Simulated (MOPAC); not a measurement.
# C6H6O (phenol): PM3

Wanted: a structure relaxation of C6H6O (phenol). 

The results are computed with MOPAC 23.2.5.

2 further runs of the same task are left out: 2 set aside as unsound or not needed.

**What was measured.**

CRC Handbook of Chemistry and Physics quotes, for the gas at 298.15 K: heat of formation -23 kcal/mol.

The runs below are set against these values where they give the same quantity.

## Step 1: The molecule

The species is C6H6O (13 atoms), meant as a singlet with charge 0. SMILES: `Oc1ccccc1`. All atoms were displaced at random from a relaxed shape. The run starts from this shape.

Bond lengths: O1–C2 1.350 Å, C2–C3 1.408 Å, C3–C4 1.380 Å, C4–C5 1.394 Å, C5–C6 1.382 Å, C2–C7 1.400 Å, C6–C7 1.378 Å, O1–H8 0.958 Å, C3–H9 1.048 Å, C4–H10 1.062 Å, C5–H11 1.084 Å, C6–H12 1.069 Å, C7–H13 1.085 Å. Some angles: O1–C2–C3 118.4°, O1–C2–C7 122.0°, C3–C2–C7 119.6°, C2–C3–C4 119.2°, C3–C4–C5 120.6°, C4–C5–C6 120.2°, C5–C6–C7 119.9°, C2–C7–C6 120.4°, C2–O1–H8 110.9°, C2–C3–H9 118.5°.

## Step 2: A geometry optimisation at PM3

Input file run.mop:

```
CYCLES=300 GNORM=0.02 DISP EF PRECISE GRADIENTS PM3 AUX(PRECISION=6) THREADS=1
C6H6O

O      0.029188 1    -2.125549 1     1.277399 1
C      0.032495 1    -0.969656 1     0.580271 1
C      1.252829 1    -0.509529 1     0.050790 1
C      1.276727 1     0.680757 1    -0.646481 1
C      0.101185 1     1.394565 1    -0.873761 1
C     -1.092975 1     0.956813 1    -0.334323 1
C     -1.135342 1    -0.226874 1     0.370593 1
H     -0.852866 1    -2.335217 1     1.587101 1
H      2.116735 1    -1.078498 1     0.216641 1
H      2.182184 1     1.045410 1    -1.065596 1
H      0.142601 1     2.316235 1    -1.442952 1
H     -2.000310 1     1.499717 1    -0.492893 1
H     -2.072786 1    -0.589760 1     0.777736 1
```

Started as:

```sh
$ mopac run.mop
```

run.out:

```text
MOPAC v23.2.5
PM3 CALCULATION RESULTS

 *  PM3        - The PM3 Hamiltonian to be used
 *  PRECISE    - TIGHTER CRITERIA TO BE USED
 *  EF         - USE EF ROUTINE FOR MINIMUM SEARCH
 *  THREADS=1  - MULTI-THREADING NOT USED
 *  CYCLES=    - DO A MAXIMUM OF 300 STEPS
 *  GNORM      - EXIT WHEN GRADIENT NORM DROPS BELOW 0.020
 *  AUX        - OUTPUT AUXILIARY INFORMATION
 *  GRADIENTS  - ALL GRADIENTS TO BE PRINTED
 *  DISP       - PRINT DISPERSION AND HYDROGEN BOND ENERGIES
CYCLES=300 GNORM=0.02 DISP EF PRECISE GRADIENTS PM3 AUX(PRECISION=6) THREADS=1
 C6H6O

   ATOM   CHEMICAL          X               Y               Z
  NUMBER   SYMBOL      (ANGSTROMS)     (ANGSTROMS)     (ANGSTROMS)

     1       O          0.02918800  *  -2.12554900  *   1.27739900  *
     2       C          0.03249500  *  -0.96965600  *   0.58027100  *
     3       C          1.25282900  *  -0.50952900  *   0.05079000  *
     4       C          1.27672700  *   0.68075700  *  -0.64648100  *
     5       C          0.10118500  *   1.39456500  *  -0.87376100  *
     6       C         -1.09297500  *   0.95681300  *  -0.33432300  *
     7       C         -1.13534200  *  -0.22687400  *   0.37059300  *
     8       H         -0.85286600  *  -2.33521700  *   1.58710100  *
     9       H          2.11673500  *  -1.07849800  *   0.21664100  *
    10       H          2.18218400  *   1.04541000  *  -1.06559600  *
    11       H          0.14260100  *   2.31623500  *  -1.44295200  *
    12       H         -2.00031000  *   1.49971700  *  -0.49289300  *
    13       H         -2.07278600  *  -0.58976000  *   0.77773600  *

          CARTESIAN COORDINATES

    NO.       ATOM           X           Y           Z

     1         O          0.0292     -2.1255      1.2774
     2         C          0.0325     -0.9697      0.5803
     3         C          1.2528     -0.5095      0.0508
     4         C          1.2767      0.6808     -0.6465
     5         C          0.1012      1.3946     -0.8738
     6         C         -1.0930      0.9568     -0.3343
     7         C         -1.1353     -0.2269      0.3706
     8         H         -0.8529     -2.3352      1.5871
     9         H          2.1167     -1.0785      0.2166
    10         H          2.1822      1.0454     -1.0656
    11         H          0.1426      2.3162     -1.4430
    12         H         -2.0003      1.4997     -0.4929
    13         H         -2.0728     -0.5898      0.7777

           Empirical Formula: C6 H6 O  =    13 atoms

      MOLECULAR POINT GROUP   :   Cs

      RHF CALCULATION, NO. OF DOUBLY OCCUPIED LEVELS = 18

          Geometry optimization using EF

          DIAGONAL MATRIX USED AS START HESSIAN

 CYCLE:     1 TIME:   0.004 TIME LEFT:  2.00D  GRAD.:    81.103 HEAT: -18.92862
 CYCLE:     2 TIME:   0.012 TIME LEFT:  2.00D  GRAD.:    46.006 HEAT: -20.49580
 CYCLE:     3 TIME:   0.004 TIME LEFT:  2.00D  GRAD.:    44.840 HEAT: -21.03293
 CYCLE:     4 TIME:   0.008 TIME LEFT:  2.00D  GRAD.:    21.330 HEAT: -21.46711
 CYCLE:     5 TIME:   0.008 TIME LEFT:  2.00D  GRAD.:    22.775 HEAT: -21.51368
 CYCLE:     6 TIME:   0.004 TIME LEFT:  2.00D  GRAD.:    17.595 HEAT: -21.60327
 CYCLE:     7 TIME:   0.008 TIME LEFT:  2.00D  GRAD.:    12.402 HEAT: -21.65112
 CYCLE:     8 TIME:   0.004 TIME LEFT:  2.00D  GRAD.:     9.052 HEAT: -21.68548
 CYCLE:     9 TIME:   0.004 TIME LEFT:  2.00D  GRAD.:    11.273 HEAT: -21.69997
 CYCLE:    10 TIME:   0.008 TIME LEFT:  2.00D  GRAD.:     7.180 HEAT: -21.72097
 CYCLE:    11 TIME:   0.004 TIME LEFT:  2.00D  GRAD.:     4.653 HEAT: -21.72936
 CYCLE:    12 TIME:   0.004 TIME LEFT:  2.00D  GRAD.:     2.580 HEAT: -21.73624
 CYCLE:    13 TIME:   0.004 TIME LEFT:  2.00D  GRAD.:     3.598 HEAT: -21.73926
 CYCLE:    14 TIME:   0.000 TIME LEFT:  2.00D  GRAD.:     2.908 HEAT: -21.74287
 CYCLE:    15 TIME:   0.004 TIME LEFT:  2.00D  GRAD.:     1.816 HEAT: -21.74664
 CYCLE:    16 TIME:   0.004 TIME LEFT:  2.00D  GRAD.:     1.577 HEAT: -21.74802
 CYCLE:    17 TIME:   0.004 TIME LEFT:  2.00D  GRAD.:     0.666 HEAT: -21.74915
 CYCLE:    18 TIME:   0.004 TIME LEFT:  2.00D  GRAD.:     0.544 HEAT: -21.74960
 CYCLE:    19 TIME:   0.004 TIME LEFT:  2.00D  GRAD.:     0.595 HEAT: -21.75004
 CYCLE:    20 TIME:   0.004 TIME LEFT:  2.00D  GRAD.:     0.374 HEAT: -21.75020
 CYCLE:    21 TIME:   0.004 TIME LEFT:  2.00D  GRAD.:     0.191 HEAT: -21.75030
 CYCLE:    22 TIME:   0.004 TIME LEFT:  2.00D  GRAD.:     0.191 HEAT: -21.75037
 CYCLE:    23 TIME:   0.004 TIME LEFT:  2.00D  GRAD.:     0.180 HEAT: -21.75041
 CYCLE:    24 TIME:   0.000 TIME LEFT:  2.00D  GRAD.:     0.117 HEAT: -21.75044
 CYCLE:    25 TIME:   0.004 TIME LEFT:  2.00D  GRAD.:     0.087 HEAT: -21.75045
 CYCLE:    26 TIME:   0.004 TIME LEFT:  2.00D  GRAD.:     0.070 HEAT: -21.75047
 CYCLE:    27 TIME:   0.004 TIME LEFT:  2.00D  GRAD.:     0.053 HEAT: -21.75048
 CYCLE:    28 TIME:   0.000 TIME LEFT:  2.00D  GRAD.:     0.060 HEAT: -21.75048
 CYCLE:    29 TIME:   0.004 TIME LEFT:  2.00D  GRAD.:     0.039 HEAT: -21.75049
 CYCLE:    30 TIME:   0.004 TIME LEFT:  2.00D  GRAD.:     0.022 HEAT: -21.75049
 CYCLE:    31 TIME:   0.004 TIME LEFT:  2.00D  GRAD.:     0.018 HEAT: -21.75049

     GRADIENT =  0.01751 IS LESS THAN CUTOFF =  0.02000

 -------------------------------------------------------------------------------
 CYCLES=300 GNORM=0.02 DISP EF PRECISE GRADIENTS PM3 AUX(PRECISION=6) THREADS=1
 C6H6O

     GEOMETRY OPTIMISED USING EIGENVECTOR FOLLOWING (EF).
     SCF FIELD WAS ACHIEVED

                              PM3 CALCULATION

          FINAL HEAT OF FORMATION =        -21.75049 KCAL/MOL =     -91.00406 KJ/MOL

          TOTAL ENERGY            =     -25290.65588 KCAL/MOL = ELECTRONIC ENERGY + CORE-CORE REPULSION
          ENERGY OF ATOMS         =      25268.90538 KCAL/MOL
                              SUM =        -21.75049 KCAL/MOL
          DISPERSION ENERGY       =          0.00000 KCAL/MOL
                              SUM =        -21.75049 KCAL/MOL = FINAL HEAT OF FORMATION

          TOTAL ENERGY            =      -1096.70664 EV
          ELECTRONIC ENERGY       =      -4347.20556 EV
          CORE-CORE REPULSION     =       3250.49892 EV
          COSMO AREA              =        128.97 SQUARE ANGSTROMS
          COSMO VOLUME            =        118.74 CUBIC ANGSTROMS

          GRADIENT NORM           =          0.01751          =       0.00486 PER ATOM
          IONIZATION POTENTIAL    =          9.174967 EV
          HOMO LUMO ENERGIES (EV) =         -9.175  0.291
          NO. OF FILLED LEVELS    =         18
          MOLECULAR WEIGHT        =         94.1128         POINT GROUP:  Cs

          MOLECULAR DIMENSIONS (Angstroms)

            Atom       Atom       Distance
            H    11    H     8     5.63697
            H    12    H     9     4.63128
            H    11    O     1     0.00097

          SCF CALCULATIONS        =         39

          WALL-CLOCK TIME         =      0.148 SECONDS
          COMPUTATION TIME        =      0.146 SECONDS

       FINAL  POINT  AND  DERIVATIVES

   PARAMETER     ATOM    TYPE            VALUE        GRADIENT
      1          1  O    CARTESIAN X     0.055944      0.003533  KCAL/ANGSTROM
      2          1  O    CARTESIAN Y    -2.136600      0.006305  KCAL/ANGSTROM
      3          1  O    CARTESIAN Z     1.280498      0.006403  KCAL/ANGSTROM
      4          2  C    CARTESIAN X     0.019649     -0.005676  KCAL/ANGSTROM
      5          2  C    CARTESIAN Y    -0.961655     -0.000806  KCAL/ANGSTROM
      6          2  C    CARTESIAN Z     0.579692     -0.002652  KCAL/ANGSTROM
      7          3  C    CARTESIAN X     1.243298     -0.002300  KCAL/ANGSTROM
      8          3  C    CARTESIAN Y    -0.514626      0.000550  KCAL/ANGSTROM
      9          3  C    CARTESIAN Z     0.061211     -0.002422  KCAL/ANGSTROM
     10          4  C    CARTESIAN X     1.274054      0.000626  KCAL/ANGSTROM
     11          4  C    CARTESIAN Y     0.671322     -0.000115  KCAL/ANGSTROM
     12          4  C    CARTESIAN Z    -0.659765      0.001392  KCAL/ANGSTROM
     13          5  C    CARTESIAN X     0.108714      0.002393  KCAL/ANGSTROM
     14          5  C    CARTESIAN Y     1.405445     -0.003729  KCAL/ANGSTROM
     15          5  C    CARTESIAN Z    -0.864949      0.000129  KCAL/ANGSTROM
     16          6  C    CARTESIAN X    -1.100199      0.004633  KCAL/ANGSTROM
     17          6  C    CARTESIAN Y     0.954609     -0.001848  KCAL/ANGSTROM
     18          6  C    CARTESIAN Z    -0.347069      0.000380  KCAL/ANGSTROM
     19          7  C    CARTESIAN X    -1.157806     -0.003133  KCAL/ANGSTROM
     20          7  C    CARTESIAN Y    -0.229641     -0.003615  KCAL/ANGSTROM
     21          7  C    CARTESIAN Z     0.378315      0.000857  KCAL/ANGSTROM
     22          8  H    CARTESIAN X    -0.826190     -0.003102  KCAL/ANGSTROM
     23          8  H    CARTESIAN Y    -2.327683     -0.003417  KCAL/ANGSTROM
     24          8  H    CARTESIAN Z     1.573942     -0.005477  KCAL/ANGSTROM
     25          9  H    CARTESIAN X     2.158933      0.000392  KCAL/ANGSTROM
     26          9  H    CARTESIAN Y    -1.093872      0.001130  KCAL/ANGSTROM
     27          9  H    CARTESIAN Z     0.223946      0.000605  KCAL/ANGSTROM
     28         10  H    CARTESIAN X     2.223631     -0.002163  KCAL/ANGSTROM
     29         10  H    CARTESIAN Y     1.030905      0.001521  KCAL/ANGSTROM
     30         10  H    CARTESIAN Z    -1.069792     -0.000732  KCAL/ANGSTROM
     31         11  H    CARTESIAN X     0.144875     -0.000449  KCAL/ANGSTROM
     32         11  H    CARTESIAN Y     2.339084      0.001311  KCAL/ANGSTROM
     33         11  H    CARTESIAN Z    -1.435000     -0.000622  KCAL/ANGSTROM
     34         12  H    CARTESIAN X    -2.014860      0.000837  KCAL/ANGSTROM
     35         12  H    CARTESIAN Y     1.534062      0.002463  KCAL/ANGSTROM
     36         12  H    CARTESIAN Z    -0.509954      0.000940  KCAL/ANGSTROM
     37         13  H    CARTESIAN X    -2.114461      0.004411  KCAL/ANGSTROM
     38         13  H    CARTESIAN Y    -0.578435      0.000250  KCAL/ANGSTROM
     39         13  H    CARTESIAN Z     0.783349      0.001197  KCAL/ANGSTROM

   ATOM   CHEMICAL          X               Y               Z
  NUMBER   SYMBOL      (ANGSTROMS)     (ANGSTROMS)     (ANGSTROMS)

     1       O          0.05594393  *  -2.13660031  *   1.28049823  *
     2       C          0.01964933  *  -0.96165459  *   0.57969192  *
     3       C          1.24329833  *  -0.51462562  *   0.06121125  *
     4       C          1.27405357  *   0.67132244  *  -0.65976543  *
     5       C          0.10871400  *   1.40544457  *  -0.86494871  *
     6       C         -1.10019949  *   0.95460948  *  -0.34706855  *
     7       C         -1.15780639  *  -0.22964101  *   0.37831521  *
     8       H         -0.82619033  *  -2.32768350  *   1.57394198  *
     9       H          2.15893332  *  -1.09387201  *   0.22394553  *
    10       H          2.22363074  *   1.03090516  *  -1.06979159  *
    11       H          0.14487515  *   2.33908387  *  -1.43499962  *
    12       H         -2.01485988  *   1.53406244  *  -0.50995358  *
    13       H         -2.11446101  *  -0.57843531  *   0.78334945  *

                             CARTESIAN COORDINATES

   1    O        0.055943935    -2.136600308     1.280498229
   2    C        0.019649332    -0.961654590     0.579691921
   3    C        1.243298330    -0.514625623     0.061211251
   4    C        1.274053569     0.671322437    -0.659765427
   5    C        0.108714000     1.405444575    -0.864948712
   6    C       -1.100199487     0.954609476    -0.347068547
   7    C       -1.157806388    -0.229641010     0.378315211
   8    H       -0.826190327    -2.327683499     1.573941982
   9    H        2.158933316    -1.093872005     0.223945533
  10    H        2.223630743     1.030905158    -1.069791586
  11    H        0.144875151     2.339083868    -1.434999619
  12    H       -2.014859882     1.534062445    -0.509953584
  13    H       -2.114461014    -0.578435312     0.783349445

           Empirical Formula: C6 H6 O  =    13 atoms

      MOLECULAR POINT GROUP   :   Cs

                  EIGENVALUES
 -40.42775 -36.50749 -29.81768 -28.16436 -22.11930 -21.32754 -18.91447 -17.50401
 -16.31852 -14.97581 -14.80719 -14.69532 -14.53527 -12.91464 -12.50079 -12.39728
  -9.89071  -9.17497   0.29119   0.41186   2.71269   2.78507   3.29625   3.36093
   3.52893   3.80564   3.91671   4.31048   4.92300   4.97001   5.18053   5.52925
   6.13410   6.30940

              NET ATOMIC CHARGES AND DIPOLE CONTRIBUTIONS

  ATOM NO.   TYPE          CHARGE      No. of ELECS.   s-Pop       p-Pop
    1          O          -0.227584        6.2276     1.79359     4.43399
    2          C           0.098721        3.9013     1.16545     2.73583
    3          C          -0.143801        4.1438     1.17588     2.96792
    4          C          -0.063452        4.0635     1.17637     2.88709
    5          C          -0.144456        4.1445     1.17990     2.96456
    6          C          -0.058541        4.0585     1.17472     2.88382
    7          C          -0.196478        4.1965     1.18102     3.01546
    8          H           0.196273        0.8037     0.80373
    9          H           0.121320        0.8787     0.87868
   10          H           0.101322        0.8987     0.89868
   11          H           0.106015        0.8940     0.89398
   12          H           0.100523        0.8995     0.89948
   13          H           0.110138        0.8899     0.88986
 DIPOLE           X         Y         Z       TOTAL
 POINT-CHG.    -0.429     0.299    -0.094     0.531
 HYBRID        -0.673     0.002     0.135     0.686
 SUM           -1.101     0.301     0.041     1.142

          ATOMIC ORBITAL ELECTRON POPULATIONS

     Atom    s        px        py        pz
    1  O   1.79359   1.36712   1.37405   1.69282
    2  C   1.16545   0.94091   0.86944   0.92548
    3  C   1.17588   0.96642   0.98365   1.01785
    4  C   1.17637   0.97129   0.94751   0.96829
    5  C   1.17990   0.94324   0.99893   1.02238
    6  C   1.17472   0.96977   0.95181   0.96225
    7  C   1.18102   0.96460   0.99259   1.05827
    8  H   0.80373
    9  H   0.87868
   10  H   0.89868
   11  H   0.89398
   12  H   0.89948
   13  H   0.88986

 *                    *
 * JOB ENDED NORMALLY *
 *                    *

 TOTAL JOB TIME:             0.15 SECONDS

 == MOPAC DONE ==
```

Run time: 0.16 s. Hardware: 1 thread of Arm Neoverse N1, shared host.

The path in brief:

```
step  energy from the first frame kept (eV)  largest force (eV/Å)
   0                                 0.0000                1.7653
   2                                -0.0913                1.1919
   4                                -0.1121                0.5596
   6                                -0.1181                0.3788
   8                                -0.1202                0.2428
  10                                -0.1215                0.1194
  12                                -0.1219                0.0846
  14                                -0.1222                0.0381
  16                                -0.1223                0.0116
  18                                -0.1223                0.0143
  20                                -0.1224                0.0039
  22                                -0.1224                0.0032
  24                                -0.1224                0.0016
  26                                -0.1224                0.0012
  28                                -0.1224                0.0008
  30                                -0.1224                0.0004
```

After the run. Bond lengths: O1–C2 1.369 Å, C2–C3 1.402 Å, C3–C4 1.388 Å, C4–C5 1.392 Å, C5–C6 1.390 Å, C2–C7 1.401 Å, C6–C7 1.390 Å, O1–H8 0.949 Å, C3–H9 1.096 Å, C4–H10 1.095 Å, C5–H11 1.095 Å, C6–H12 1.095 Å, C7–H13 1.096 Å. Some angles: O1–C2–C3 116.1°, O1–C2–C7 123.0°, C3–C2–C7 120.9°, C2–C3–C4 118.9°, C3–C4–C5 120.6°, C4–C5–C6 120.1°, C5–C6–C7 120.4°, C2–C7–C6 119.0°, C2–O1–H8 107.8°, C2–C3–H9 120.4°.

## Step 3: Summary of results

Level: PM3.

```
               quantity           value
total energy at the end    -40.30323 Eh
          dipole moment          1.14 D
            HOMO energy        -9.18 eV
            LUMO energy         0.29 eV
          HOMO–LUMO gap         9.47 eV
      heat of formation  -21.8 kcal/mol
```

**Reading.** At the final geometry: Bond lengths: O1–C2 1.369 Å, C2–C3 1.402 Å, C3–C4 1.388 Å, C4–C5 1.392 Å, C5–C6 1.390 Å, C2–C7 1.401 Å, C6–C7 1.390 Å, O1–H8 0.949 Å, C3–H9 1.096 Å, C4–H10 1.095 Å, C5–H11 1.095 Å, C6–H12 1.095 Å, C7–H13 1.096 Å. Some angles: O1–C2–C3 116.1°, O1–C2–C7 123.0°, C3–C2–C7 120.9°, C2–C3–C4 118.9°, C3–C4–C5 120.6°, C4–C5–C6 120.1°, C5–C6–C7 120.4°, C2–C7–C6 119.0°, C2–O1–H8 107.8°, C2–C3–H9 120.4°. The optimisation took 30 steps and changed the energy by -0.122 eV. The measured heat of formation at 298 K is -23.0 kcal/mol (CRC Handbook of Chemistry and Physics); the method is off by +1.3 kcal/mol.
